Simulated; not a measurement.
# GaP(001) (P6_3mc bulk, slab 10 Å thick) with one adsorbed NH3 per surface cell: relaxation and tunnelling images, part 2 of 3

Aim: relax GaP(001) (P6_3mc bulk, slab 10 Å thick) with one adsorbed NH3 per surface cell, then simulate its STM images at several biases, and see how charge moves on adsorption.

DFT LDA+D3(BJ), scalar-relativistic, plane waves, PAW. Earlier steps stand in the parts before.

### Step 3. Densities by energy window

The windows are in eV from the zero of bias; a denser mesh resolves them.

Contents of input.yaml:

```yaml
crystal:
  lattice:
    - [3.84171888, 0.0, 0.0]
    - [-1.92085944, 3.32702615, 0.0]
    - [0.0, 0.0, 28.5801376268]
  atoms:
    - { symbol: P, position: [0.333333333, 0.6666666661, 0.2974093446] }
    - { symbol: Ga, position: [0.666666667, 0.333333333, 0.3253532164] }
    - { symbol: P, position: [0.666666667, 0.333333333, 0.4082019004] }
    - { symbol: Ga, position: [0.333333333, 0.6666666661, 0.4361457722] }
    - { symbol: P, position: [0.333333333, 0.6666666661, 0.5182592638] }
    - { symbol: Ga, position: [0.666666667, 0.333333333, 0.5432029427] }
    - { symbol: P, position: [0.666666667, 0.333333333, 0.6266618991] }
    - { symbol: Ga, position: [0.333333333, 0.6666666661, 0.6484335182] }
    - { symbol: "N", position: [0.0, 0.0, 0.7286599154] }
    - { symbol: H, position: [0.7643614507, 0.7377327456, 0.7415405543] }
    - { symbol: H, position: [0.262267254, 0.0266287045, 0.7415405543] }
    - { symbol: H, position: [0.9733712961, 0.2356385491, 0.7415405543] }
basis:
  ecutwfc: 600.0
  fft_grid_basis: typed
kpoints:
  mp_grid: { grid: [18, 18, 1] }
hamiltonian:
  xc: lda
  dispersion: d3bj
  pseudopotentials: { kind: paw }
scf:
  occupations: { method: gaussian, width: 0.05 }
output:
  forces: true
  eigenvalues: true
  band_densities:
    - { e_range: [-2.0, -1.0] }
    - { e_range: [-1.0, -0.5] }
    - { e_range: [-0.5, -0.25] }
    - { e_range: [-0.25, 0.0] }
    - { e_range: [0.0, 0.25] }
    - { e_range: [0.25, 0.5] }
    - { e_range: [0.5, 1.0] }
  band_residual_tolerance: 1.0e-05
  write_potential: true
  elf: true
  write_density: true
  volumetric_format: npy
efield:
  axis: 3
  dipole_correction: true
  ramp_width: 0.04
checkpoint:
  read: start.run
  write: ck
  compress: false
  write_wavefunctions: false
  write_every: 100000
```

Started as:

```bash
$ dft run input.yaml --threads 4 --pin off --max-ram 8847MiB --backend cpu --events-out ev --progress --plain --runs-dir out
```

What it wrote:

```text
Warning: the engine holds no damping parameters fitted to this dispersion correction and functional, so the run takes those fitted to pbe (hamiltonian.dispersion, under Limitations)
Warning: RAYON_NUM_THREADS=4 ignored (pool sized by the plan → 4); use --threads N
Engine: dft, x86_64-unknown-linux-gnu
Pseudopotentials: kind: paw
Pseudopotential: P, paw, valence charge 5, recommended cutoff 420 eV (normal), P.paw
Pseudopotential: Ga, paw, valence charge 13, recommended cutoff 420 eV (normal), Ga.paw
Pseudopotential: N, paw, valence charge 5, recommended cutoff 420 eV (normal), N.paw
Pseudopotential: H, paw, valence charge 1, recommended cutoff 420 eV (normal), H.paw
Functional definition: SPW92
  exchange = slater_x
  correlation = pw_c
Crystal: 12 atoms, lattice volume = 365.297 Å³
Basis set: ecut = 600 eV, 12277 PW (Γ)
Bands: 52, of which v1, the nominal top of the filled ones, is band 40 counted from 1 (39 counted from 0)
Symmetry: 3 space group operations
Space group: P3 (ITA 143), of the structure as read, at distance tolerance 7.1e-5 Å
k-points: 56 of 324 (time reversal used)
Non-local potential: P, projectors of the file, l = 0: 2, l = 1: 2, l = 2: 2
Non-local potential: Ga, projectors of the file, l = 0: 2, l = 1: 2, l = 2: 3, l = 3: 1
Non-local potential: N, projectors of the file, l = 0: 2, l = 1: 2, l = 2: 1
Non-local potential: H, projectors of the file, l = 0: 2, l = 1: 1
PAW form: soft (Blöchl's): semilocal exchange-correlation on the pseudo side does not see the compensation charge
PAW frozen core: P, regenerated for the run's functional, and the local potential with it (the file was generated under x = pbe(κ = 0.804, μ = 0.2195149727645171), c = pbe(β = 0.06672455060314922))
PAW frozen core: Ga, regenerated for the run's functional, and the local potential with it (the file was generated under x = pbe(κ = 0.804, μ = 0.2195149727645171), c = pbe(β = 0.06672455060314922))
PAW frozen core: N, regenerated for the run's functional, and the local potential with it (the file was generated under x = pbe(κ = 0.804, μ = 0.2195149727645171), c = pbe(β = 0.06672455060314922))
PAW one-centre angular grid: P, 110 points (default); XC on 64 Gauss nodes
PAW one-centre angular grid: Ga, 590 points (default); XC on 64 Gauss nodes
PAW one-centre angular grid: N, 110 points (default); XC on 64 Gauss nodes
PAW one-centre angular grid: H, 110 points (default); XC on 64 Gauss nodes
Initial density: read from a saved state, or passed on in memory by an earlier SCF of this step, an earlier step, the calling program or the single point that the run made first
Stability of the state it starts from, as read at its close in the unpolarized treatment: not read negative (Ritz values of 1 − χ₀K, real part plus size of imaginary part, from 1.0 to 1.2, by its mixing steps under the symmetry group of the SCF that read it)
Initial wavefunctions: pseudopotential atomic-orbital guess
Functional: x = slater, c = lda
iter 1 solved again at ethr=2.36e-5 eV; its pass at ethr=3.10e-3 eV (dr2=1.89e-2 eV) is discarded
SCF iter   1: F=—  HF=-18156.385037 eV  |F-HF|=—  |Δ(HF+E_count)|=         —  Δρ=4.90e-4  dr2=2.93e-2  ethr=2.36e-5  p=0.276 e·Å  D=1.37e-1 V/Å  ΔV_dip=-3.91 eV  dr2_dipole=2.10e-2  V_vac-E_F(+/−)=2.46/6.36 eV  ⟨swp⟩=4.3  Hψ=19795  notcnv=0
efield: sawtooth ramp at fractional position 0.9800 (handed on by an earlier solve), width 0.0400; the density the first Hamiltonian is built on has a dipole p = 0.276 e·Å; the dipole correction subtracts the counter field D = 1.37e-1 V/Å, which shifts the + side's vacuum level by -3.91 eV against the − side's; the planar-averaged density in the ramp window peaks in size at 2.8e-6 e/Å³
eigensolver tolerance schedule calibrated: the retry pair's looser diagonalisation under-reported the residual by θ = 0.36 (0.17/decade); ethr = c·dr2/N_el runs at the constant in force after the calibration composes with the one it found (an armed cap, an earlier calibration), c = 3.5e-2
preconditioner: auto → LDOS  [metal: Δε(μ)=0.007 eV  Ē_g=13.833 eV  σ=0.050 eV  W_gap=0.08  n_scr=72 (ndim 8)  ℏωp=17.4 eV  f_vac=0.456  D(μ)=5.28/eV (n_scr^D=14)  β→1.0]
SCF iter   2: F=—  HF=-18156.384769 eV  |F-HF|=—  |Δ(HF+E_count)|=   2.68e-4  Δρ=4.65e-4  dr2=2.16e-2  ethr=1.29e-5  p=0.273 e·Å  D=1.35e-1 V/Å  ΔV_dip=-3.87 eV  dr2_dipole=1.59e-2  V_vac-E_F(+/−)=2.51/6.37 eV  ⟨swp⟩=2.0  Hψ=3879  notcnv=0
SCF iter   3: F=—  HF=-18156.384445 eV  |F-HF|=—  |Δ(HF+E_count)|=   3.24e-4  Δρ=6.72e-5  dr2=3.44e-5  ethr=9.54e-6  p=0.275 e·Å  D=1.36e-1 V/Å  ΔV_dip=-3.89 eV  dr2_dipole=7.32e-6  V_vac-E_F(+/−)=2.49/6.37 eV  ⟨swp⟩=1.1  Hψ=2915  notcnv=0
SCF iter   4: F=—  HF=-18156.384555 eV  |F-HF|=—  |Δ(HF+E_count)|=   1.11e-4  Δρ=4.59e-5  dr2=8.46e-6  ethr=1.52e-8  p=0.275 e·Å  D=1.36e-1 V/Å  ΔV_dip=-3.89 eV  dr2_dipole=6.58e-8  V_vac-E_F(+/−)=2.48/6.38 eV  ⟨swp⟩=3.0  Hψ=5749  notcnv=0
SCF iter   5: F=—  HF=-18156.384552 eV  |F-HF|=—  |Δ(HF+E_count)|=   3.07e-6  Δρ=1.47e-5  dr2=2.55e-6  ethr=3.74e-9  p=0.275 e·Å  D=1.36e-1 V/Å  ΔV_dip=-3.89 eV  dr2_dipole=1.60e-6  V_vac-E_F(+/−)=2.48/6.38 eV  ⟨swp⟩=2.0  Hψ=5101  notcnv=0
SCF iter   6: F=—  HF=-18156.384553 eV  |F-HF|=—  |Δ(HF+E_count)|=   3.67e-7  Δρ=6.23e-6  dr2=4.04e-7  ethr=1.13e-9  p=0.275 e·Å  D=1.36e-1 V/Å  ΔV_dip=-3.89 eV  dr2_dipole=6.68e-8  V_vac-E_F(+/−)=2.49/6.38 eV  ⟨swp⟩=2.0  Hψ=5102  notcnv=0
SCF iter   7: F=—  HF=-18156.384553 eV  |F-HF|=—  |Δ(HF+E_count)|=   2.88e-8  Δρ=2.30e-6  dr2=1.35e-7  ethr=4.42e-11  p=0.275 e·Å  D=1.36e-1 V/Å  ΔV_dip=-3.89 eV  dr2_dipole=3.98e-8  V_vac-E_F(+/−)=2.49/6.38 eV  ⟨swp⟩=21.8  Hψ=29027  notcnv=0
SCF iter   8: F=-18156.384553 eV  HF=-18156.384553 eV  |F-HF|=4.85e-8  |Δ(HF+E_count)|=   1.28e-9  Δρ=1.35e-6  dr2=5.04e-8  ethr=4.42e-11  p=0.275 e·Å  D=1.36e-1 V/Å  ΔV_dip=-3.89 eV  dr2_dipole=2.39e-9  V_vac-E_F(+/−)=2.49/6.38 eV  ⟨swp⟩=15.3  Hψ=22842  notcnv=0
SCF 1 converged in 8 iterations: F = -18156.384553 eV  dr2 = 5.04e-8
WARN: The output density's exchange-correlation potential varies sharply where the density is thin. Do not read a vacuum level from v_tot or v_xc, or from such a field of the output density. On a cell that repeats whose density bears no net charge and no dipole along the vacuum's axis use v_es (v_loc + v_h of the components); under efield.dipole_correction with no amplitude use v_es + v_field, which holds any external_charges[].barrier, or the levels of the report's work_function block, which leave it out; under a non-zero efield.amplitude the vacuum is tilted and has no level; on a cell that repeats and bears such a dipole with no correction it is tilted too, and efield.dipole_correction with no amplitude gives each side of its ramp a level where efield: is served; in a cell that repeats whose density bears a net charge (total_charge, or a fill off its count) it is curved and has none; of a slab under crystal.periodic whose density bears no net charge use v_es, which has a level on each side, short of where the two are joined; of another it falls or rises all the way out and has none; of a slab beside external_charges read slab_vacuum_level instead, which it has where they leave it neutral. The grid or the basis barely resolves most such structure, and the values can differ between equally converged runs; as a rule a tighter scf.convergence.dr2_threshold does not remove it. Where the density itself ripples (under the LDA too) a higher basis.ecutwfc lessens it. The files hold the spikes' plane waves up to the density's cutoff. Files: v_tot_of_output_density and the like, and their columns of v_z.tsv (output.write_potential); v_xc_of_output_density and the like, and their columns of v_comp_z.tsv (output.write_potential_components). Measured: with its Gaussian average of σ = 0.25 Å subtracted twice, the exchange-correlation potential is over 0.1 eV at 81 of the grid points where the equally averaged density (valence and model cores) is under 1e-3 e/Å³, and 0.240 eV at the most among them, at an averaged density of 1.3e-5 e/Å³. The input density's (outcome.potential() and, of a run that writes arrays, v_tot and v_xc) is over 0.1 eV, so measured, at 84 points of its own thin density, 0.240 eV at the most. See output.write_potential in the manual, Limitations
SCF converged after 8 iterations
Free energy (F): -18156.384553 eV
Harris-Foulkes:  -18156.384553 eV  (|F-HF|=4.85e-8)
Internal energy: -18156.377423 eV  (E = F + TS)
E sigma→0 (E₀):  -18156.380988 eV
Entropy (-TS):   -0.007130 eV (-0.594 meV/atom)
Fermi energy:    1.200854 eV
Dipole field:    D = 0.136297 V/Å  (p = 0.275150 e·Å, saw-weighted, corrected)
Work function:   Φ+ = 2.4848 eV   Φ− = 6.3802 eV
Levels:          The Fermi level and band energies are counted from a zero that moves with the ramp; work functions are not
--- Per-component energies (eV) ---
  E_band       = -755.344114
  E_kinetic    = 916.461044
  E_local      = -67495.028217  (includes V_loc(G=0)·N_el)
  E_nonlocal   = 1899.838176
  E_hartree    = 33109.462708
  E_xc         = -603.548744
  E_vxc        = -585.307591  (∫ρ·V_xc dr)
  E_paw        = -9929.874849  (= ΣΔE_a)
  E_vpaw       = -1708.320735  (= ΣTr[D̂ρ^β])
  E_aug_tail   = -0.000143  (compensation charges beyond the density's cutoff)
  E_efield     = 0.018751  (sawtooth field / dipole correction)
  E_vefield    = -1.954375  (∫n·V_field dr)
  E_ewald      = 23941.224543
  E_disp       = -2.394062  (pairwise vdW)
  E_core_change = 7.463370  (= ΣΔE_core)
  E_smearing   = -0.007130  (= −TS)
  E_closure    = -0.000000  (closes the sum)
  Σ components = -18156.384553   (vs F -18156.384553, Δ=0.00e0)
--- Forces (eV/Å), atoms counted from 1 ---
  atom   1  P      0.00000000    -0.00000000     0.32734796
  atom   2  Ga    -0.00000000     0.00000000    -0.31667293
  atom   3  P      0.00000000     0.00000000     0.51734291
  atom   4  Ga    -0.00000000    -0.00000000    -0.54098391
  atom   5  P     -0.00000000    -0.00000000     0.00897435
  atom   6  Ga     0.00000000     0.00000000     0.01036222
  atom   7  P      0.00000000     0.00000000    -0.00972529
  atom   8  Ga     0.00000000    -0.00000000     0.01367000
  atom   9  N      0.00000000     0.00000000    -0.00764874
  atom  10  H     -0.00107635    -0.00131781    -0.00094763
  atom  11  H      0.00167944    -0.00027324    -0.00094763
  atom  12  H     -0.00060308     0.00159106    -0.00094763
  max |Σ_I F_I| component: 1.76e-4 eV/Å
--- Band table (eV; the first three rows and the last of 56) ---
  k-point 0: bands = ["-17.7403", "-14.5951", "-14.5102", "-14.5102", "-14.4351", "-14.4351", "-14.3081", "-14.2271", "-14.2271", "-14.1456", "-14.1456", "-13.6585", "-13.5664", "-13.5664", "-13.4926", "-13.4926", "-12.9815", "-12.8943", "-12.8943", "-12.8185", "-12.8185", "-12.0176", "-11.1450", "-10.3422", "-9.1935", "-7.4738", "-7.4738", "-5.4902", "-4.0142", "-2.8528", "-1.4549", "-0.8126", "-0.8126", "-0.1253", "-0.1253", "0.5756", "0.6407", "0.6407", "1.2257", "1.6100", "1.6317", "1.6317", "2.3819", "2.9600", "3.4225", "3.8321", "4.2073", "4.2073", "4.4090", "4.9728", "4.9728", "5.2592"]
  k-point 1: bands = ["-17.7330", "-14.5948", "-14.5110", "-14.5093", "-14.4355", "-14.4345", "-14.3072", "-14.2285", "-14.2260", "-14.1463", "-14.1454", "-13.6574", "-13.5681", "-13.5654", "-13.4932", "-13.4923", "-12.9804", "-12.8957", "-12.8934", "-12.8191", "-12.8182", "-11.9827", "-11.1117", "-10.3095", "-9.1605", "-7.5125", "-7.4818", "-5.4708", "-4.0025", "-2.8530", "-1.5165", "-1.1053", "-0.8803", "-0.4214", "-0.1865", "0.2210", "0.5804", "0.7426", "1.2852", "1.3241", "1.5718", "1.8852", "2.5916", "3.0662", "3.5851", "4.0349", "4.0930", "4.3176", "4.5650", "4.9033", "5.0859", "5.3121"]
  k-point 2: bands = ["-17.7117", "-14.5943", "-14.5129", "-14.5069", "-14.4369", "-14.4326", "-14.3052", "-14.2319", "-14.2228", "-14.1482", "-14.1445", "-13.6543", "-13.5729", "-13.5627", "-13.4948", "-13.4912", "-12.9774", "-12.8996", "-12.8907", "-12.8206", "-12.8171", "-11.8787", "-11.0126", "-10.2124", "-9.0626", "-7.6214", "-7.5046", "-5.4196", "-3.9777", "-2.8722", "-1.9458", "-1.5183", "-1.0607", "-0.9479", "-0.4211", "-0.3520", "0.4174", "0.5755", "0.9844", "1.3339", "1.4097", "2.3560", "2.8114", "3.3489", "3.8488", "4.0729", "4.3656", "4.6218", "4.8231", "4.8777", "5.3961", "5.4307"]
  k-point 55: bands = ["-17.4504", "-14.6113", "-14.5003", "-14.4961", "-14.4399", "-14.4164", "-14.3126", "-14.2306", "-14.2044", "-14.1525", "-14.1413", "-13.6448", "-13.5921", "-13.5502", "-13.4971", "-13.4857", "-12.9625", "-12.9177", "-12.8783", "-12.8221", "-12.8112", "-9.6734", "-9.2859", "-8.5305", "-8.3128", "-8.2534", "-7.3134", "-6.4001", "-6.0753", "-5.3029", "-4.5844", "-4.3469", "-3.5509", "-2.7268", "-2.3824", "-2.0524", "-1.7216", "-1.5607", "-0.7765", "1.0321", "1.4394", "3.6538", "3.8619", "4.5914", "4.7607", "5.1184", "5.2603", "5.6673", "6.2922", "6.4927", "6.8308", "7.1372"]
--- Band densities, each state counted as filled ---
  window                                       electrons  max residual (eV)  cut levels
  e_range: [-2, -1]                             3.154321             3.4e-9           0
  e_range: [-1, -0.5]                           0.777778             3.3e-9           0
  e_range: [-0.5, -0.25]                        0.462963             3.4e-9           0
  e_range: [-0.25, 0]                           2.141975             5.9e-9           0
  e_range: [0, 0.25]                            1.314815             3.5e-6           0
  e_range: [0.25, 0.5]                          0.574074             1.8e-6           0
  e_range: [0.5, 1]                             0.092593             1.9e-6           0
```

It took 25 s on 4 threads of AMD EPYC 9R45 (Zen 5), shared host; peak memory 1.8 GiB.

From the log: work function 2.48 eV (top face), 6.38 eV (bottom face); dipole along +c 0.275 e·Å per cell.

band_densities.tsv:

```
# window	n_electrons	max_residual_ev	n_cut_levels
# fermi_ev = 1.200854
# range_zeros_ev = 1.200854
# range_zeros_ev: from where a range's energies are measured, in spin up and in spin down where the run solves two channels
e_range_-2_-1	3.154321	3.399e-9	0
e_range_-1_-0.5	0.777778	3.306e-9	0
e_range_-0.5_-0.25	0.462963	3.394e-9	0
e_range_-0.25_0	2.141975	5.891e-9	0
e_range_0_0.25	1.314815	3.535e-6	0
e_range_0.25_0.5	0.574074	1.796e-6	0
e_range_0.5_1	0.092593	1.929e-6	0
```

(Part 2 of 3 ends here.)
